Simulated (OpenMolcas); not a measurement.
# Tc²⁺ among point charges: CASSCF and CASPT2 levels and susceptibility, part 2 of 2

Aim: the splitting of the states of Tc²⁺ in the field of 4 point charges, its lowest levels with spin-orbit coupling and its magnetic susceptibility.

OpenMolcas 26.06; ANO-RCC-VDZP, DKH2, active space 5 electrons in 5 orbitals (4d), orbitals: per spin and parity. Surroundings: 4 point charges of -2 e arranged as a tetrahedron (Td), 2.01 Å from the ion.

## (7) CASPT2: IPEA 0.25, imaginary shift 0.1 (closed shells correlated: 4s 4p)

File a.inp:

```
>>> COPY JOB001 $Project.JobIph
&CASPT2
Multistate=1 1
Frozen=14
IPEA=0.25
Imaginary=0.1
MaxIter=60
WThr=0.0 0.3 0.05
PrWF=0.5
NoMix
>>> COPY JOB002 $Project.JobIph
&CASPT2
Multistate=24 1 2 3 4 5 6 7 8 9 10 11 12 13 14 15 16 17 18 19 20 21 22
23 24
NoMult
Frozen=14
IPEA=0.25
Imaginary=0.1
MaxIter=60
WThr=0.0 0.3 0.05
PrWF=0.5
NoMix
>>> COPY JOB003 $Project.JobIph
&CASPT2
Multistate=75 1 2 3 4 5 6 7 8 9 10 11 12 13 14 15 16 17 18 19 20 21 22
23 24 25 26 27 28 29 30 31 32 33 34 35 36 37 38 39 40 41 42 43 44 45 46
47 48 49 50 51 52 53 54 55 56 57 58 59 60 61 62 63 64 65 66 67 68 69 70
71 72 73 74 75
NoMult
Frozen=14
IPEA=0.25
Imaginary=0.1
MaxIter=60
WThr=0.0 0.3 0.05
PrWF=0.5
NoMix
```

The log of the run:

```text
Orbital specifications:
      -----------------------

      Symmetry species                           1
                                                 a
      Frozen orbitals                           14
      Inactive orbitals                          4
      Active orbitals                            5
      Secondary orbitals                        20
      Deleted orbitals                           0
      Number of basis functions                 43
Type of calculation                        SS-CASPT2
      Fock operator                              state-specific
      IPEA shift                                 0.25
      Real shift                                 0.00
      Imaginary shift                            0.10
      The input orbitals will be transformed to quasi-canonical
Reference energy:       -4286.0361601665
      E2 (Non-variational):      -0.2533967141
      Shift correction:          -0.0003085592
      E2 (Variational):          -0.2537052733
      Total energy:           -4286.2898654398
      Residual norm:              0.0000000487
      Reference weight:           0.93396
      Contributions to the CASPT2 correlation energy
      Active & Virtual Only:         -0.0584782682
      One Inactive Excited:          -0.1214459361
      Two Inactive Excited:          -0.0734725097
::    CASPT2 Root  1     Total energy:  -4286.28986544
Orbital specifications:
      -----------------------

      Symmetry species                           1
                                                 a
      Frozen orbitals                           14
      Inactive orbitals                          4
      Active orbitals                            5
      Secondary orbitals                        20
      Deleted orbitals                           0
      Number of basis functions                 43
Type of calculation                        SS-CASPT2
      Fock operator                              state-specific
      IPEA shift                                 0.25
      Real shift                                 0.00
      Imaginary shift                            0.10
      The input orbitals will be transformed to quasi-canonical
Reference energy:       -4285.9373338934
      E2 (Non-variational):      -0.2617670942
      Shift correction:          -0.0003703005
      E2 (Variational):          -0.2621373947
      Total energy:           -4286.1994712882
      Residual norm:              0.0000005395
      Reference weight:           0.93089
      Contributions to the CASPT2 correlation energy
      Active & Virtual Only:         -0.0643216091
      One Inactive Excited:          -0.1227086014
      Two Inactive Excited:          -0.0747368838
Reference energy:       -4285.9373338934
      E2 (Non-variational):      -0.2617178870
      Shift correction:          -0.0003682967
      E2 (Variational):          -0.2620861837
      Total energy:           -4286.1994200771
      Residual norm:              0.0000005263
      Reference weight:           0.93096
      Contributions to the CASPT2 correlation energy
      Active & Virtual Only:         -0.0642895318
      One Inactive Excited:          -0.1227003944
      Two Inactive Excited:          -0.0747279608
::    CASPT2 Root  1     Total energy:  -4286.19947129
::    CASPT2 Root  2     Total energy:  -4286.19942008
::    CASPT2 Root  3     Total energy:  -4286.19946473
::    CASPT2 Root  4     Total energy:  -4286.20255997
::    CASPT2 Root  5     Total energy:  -4286.20256847
::    CASPT2 Root  6     Total energy:  -4286.20249927
::    CASPT2 Root  7     Total energy:  -4286.19775968
::    CASPT2 Root  8     Total energy:  -4286.19862123
::    CASPT2 Root  9     Total energy:  -4286.19864290
::    CASPT2 Root 10     Total energy:  -4286.18640011
::    CASPT2 Root 11     Total energy:  -4286.18657455
::    CASPT2 Root 12     Total energy:  -4286.18667486
::    CASPT2 Root 13     Total energy:  -4286.18283036
::    CASPT2 Root 14     Total energy:  -4286.18285368
::    CASPT2 Root 15     Total energy:  -4286.18236695
::    CASPT2 Root 16     Total energy:  -4286.18170904
::    CASPT2 Root 17     Total energy:  -4286.18154766
::    CASPT2 Root 18     Total energy:  -4286.14736220
::    CASPT2 Root 19     Total energy:  -4286.14828855
::    CASPT2 Root 20     Total energy:  -4286.14797830
::    CASPT2 Root 21     Total energy:  -4286.14201575
::    CASPT2 Root 22     Total energy:  -4286.14184079
::    CASPT2 Root 23     Total energy:  -4286.14191275
::    CASPT2 Root 24     Total energy:  -4286.13900622
Orbital specifications:
      -----------------------

      Symmetry species                           1
                                                 a
      Frozen orbitals                           14
      Inactive orbitals                          4
      Active orbitals                            5
      Secondary orbitals                        20
      Deleted orbitals                           0
      Number of basis functions                 43
Type of calculation                        SS-CASPT2
      Fock operator                              state-specific
      IPEA shift                                 0.25
      Real shift                                 0.00
      Imaginary shift                            0.10
      The input orbitals will be transformed to quasi-canonical
Reference energy:       -4285.8959380510
      E2 (Non-variational):      -0.2616775009
      Shift correction:          -0.0002738563
      E2 (Variational):          -0.2619513572
      Total energy:           -4286.1578894082
      Residual norm:              0.0000005901
      Reference weight:           0.93359
      Contributions to the CASPT2 correlation energy
      Active & Virtual Only:         -0.0628937845
      One Inactive Excited:          -0.1262032044
      Two Inactive Excited:          -0.0725805121
Reference energy:       -4285.8959380509
      E2 (Non-variational):      -0.2614351736
      Shift correction:          -0.0002760395
      E2 (Variational):          -0.2617112131
      Total energy:           -4286.1576492641
      Residual norm:              0.0000005433
      Reference weight:           0.93386
      Contributions to the CASPT2 correlation energy
      Active & Virtual Only:         -0.0627212957
      One Inactive Excited:          -0.1261842636
      Two Inactive Excited:          -0.0725296143
::    CASPT2 Root  1     Total energy:  -4286.15788941
::    CASPT2 Root  2     Total energy:  -4286.15764926
::    CASPT2 Root  3     Total energy:  -4286.15765284
::    CASPT2 Root  4     Total energy:  -4286.16143863
::    CASPT2 Root  5     Total energy:  -4286.15775761
::    CASPT2 Root  6     Total energy:  -4286.15762600
::    CASPT2 Root  7     Total energy:  -4286.15707628
::    CASPT2 Root  8     Total energy:  -4286.15976203
::    CASPT2 Root  9     Total energy:  -4286.15974559
::    CASPT2 Root 10     Total energy:  -4286.16030639
::    CASPT2 Root 11     Total energy:  -4286.15791465
::    CASPT2 Root 12     Total energy:  -4286.15817087
::    CASPT2 Root 13     Total energy:  -4286.15546475
::    CASPT2 Root 14     Total energy:  -4286.15297642
::    CASPT2 Root 15     Total energy:  -4286.15296656
::    CASPT2 Root 16     Total energy:  -4286.15298157
::    CASPT2 Root 17     Total energy:  -4286.14809474
::    CASPT2 Root 18     Total energy:  -4286.14777719
::    CASPT2 Root 19     Total energy:  -4286.14156684
::    CASPT2 Root 20     Total energy:  -4286.14171093
::    CASPT2 Root 21     Total energy:  -4286.14171342
::    CASPT2 Root 22     Total energy:  -4286.14185666
::    CASPT2 Root 23     Total energy:  -4286.13726435
::    CASPT2 Root 24     Total energy:  -4286.13726713
::    CASPT2 Root 25     Total energy:  -4286.13719470
::    CASPT2 Root 26     Total energy:  -4286.13144376
::    CASPT2 Root 27     Total energy:  -4286.13176248
::    CASPT2 Root 28     Total energy:  -4286.13176246
::    CASPT2 Root 29     Total energy:  -4286.13180405
::    CASPT2 Root 30     Total energy:  -4286.12872583
```

This run took 9.1 s in all on 1 thread, shared host.

SS-CASPT2: lowest energy less the reference's lowest, -0.2537 hartree; reference weights 0.907 to 0.934.

Spin-free states, with their symmetry labels:

```csv
state,degeneracy,E (cm-1),free-ion L (%)
6A1,1,0,S (100)
4T2,3,19165,G (98)
4T1,3,19843,G (80)
4E,2,20023,G (100)
4A1,1,20215,G (100)
4T2,3,22675,D (96)
4T1,3,23524,P (80)
4E,2,23755,D (100)
2A2,1,28186,I (80)
2T2,3,28516,I (94)
2E,2,28932,I (88)
2T2,3,29000,I (69)
2T1,3,29054,I (88)
2A1,1,29498,I (100)
2T2,3,30044,D (51)
2E,2,31150,D (62)
4T1,3,31163,F (99)
4T2,3,32470,F (95)
2T1,3,32505,F (72)
2A2,1,32548,F (80)
4A2,1,33110,F (100)
2T2,3,33497,G (44)
2T1,3,34697,H (78)
2A1,1,34770,G (95)
```

With spin-orbit coupling:

```csv
E (cm-1),Degeneracy,Label,2S+1,g
0,2,Γ7,6,3.33 3.33 3.33
0,4,Γ8,6,
19080,2,Γ6,4,3.31 3.31 3.31
19080,4,,4,
19200,2,Γ7,4,1.53 1.53 1.53
19210,4,Γ8,4,
19670,4,,4,
19720,2,Γ7,4,2.23 2.23 2.23
19780,4,Γ8,4,
19790,2,Γ6,4,2.55 2.55 2.55
20000,2,Γ7,4,1.91 1.91 1.91
20020,4,Γ8,4,
20030,2,Γ6,4,1.78 1.78 1.78
20220,4,Γ8,4,
22110,4,Γ8,4,
22140,2,Γ7,4,1.78 1.78 1.78
22280,4,Γ8,4,
22690,2,Γ6,4,0.21 0.21 0.21
22770,2,Γ7,4,0.17 0.17 0.17
23250,4,Γ8,4,
23560,2,Γ6,4,1.05 1.05 1.05
24020,2,Γ6,4,0.23 0.23 0.23
24240,4,Γ8,4,
24450,4,Γ8,4,
```

Powder χT (cm³ K/mol): 4.37 at 2 K, 4.38 at 5 K, 4.38 at 10 K, 4.38 at 20 K, 4.38 at 50 K, 4.38 at 100 K, 4.38 at 150 K, 4.38 at 200 K, 4.38 at 250 K, 4.38 at 300 K.

A ligand-field fit to the states below 45000 cm-1 gives 10Dq = -2073 cm-1, B = 538 cm-1 and C = 2794 cm-1 (C/B = 5.20), with a deviation of 559 cm-1.

## (8) The methods side by side

A. CASSCF
B. SS-CASPT2, IPEA 0.25, imaginary shift 0.1 (closed shells correlated: 4s 4p)

| method | ground state | first gap with spin-orbit (cm-1) | χT at 300 K |
| --- | --- | --- | --- |
| A | 6A1 | 0.1 | 4.38 |
| B | 6A1 | 0.1 | 4.38 |

## (9) Outcome

The summary covers parts 1 to 2.

| quantity | value |
| --- | --- |
| method | SS-CASPT2, IPEA 0.25, imaginary shift 0.1 (closed shells correlated: 4s 4p) |
| spin-free ground state | 6A1, 1-fold in its orbital part |
| lowest level | 2-fold Γ7, g = 3.33, 3.33, 3.33 |
| next level | 0.1 cm⁻¹ |
| χT at 300 K | 4.38 cm³ K/mol |
| effective moment at 300 K | 5.92 μB |

Cost by method:

```csv
method,time of its own steps,time with the reference
A. CASSCF,23 s,23 s
"B. SS-CASPT2, IPEA 0.25, imaginary shift 0.1, +4s 4p",9.1 s,32 s
```

Times are of one thread on a shared host.

In words: The spin-free ground state (6A1) comes to 100 % from free-ion S terms and keeps the highest spin of the shell. χT at 300 K is 4.38, against 4.39 cm³ K/mol for the spin alone, as a half-filled shell (L = 0) has no orbital moment. An active space of the d shell alone favours high spin; real ions in strong fields can be low spin. A ligand-field fit to the states below 45000 cm-1 gives 10Dq = -2073 cm-1, B = 538 cm-1 and C = 2794 cm-1 (C/B = 5.20), with a deviation of 559 cm-1. CASPT2 does not keep the components of a term degenerate, and the means are used. The field of point charges can differ much from that of real complexes. This is an electrostatic model: the charges have no orbitals.
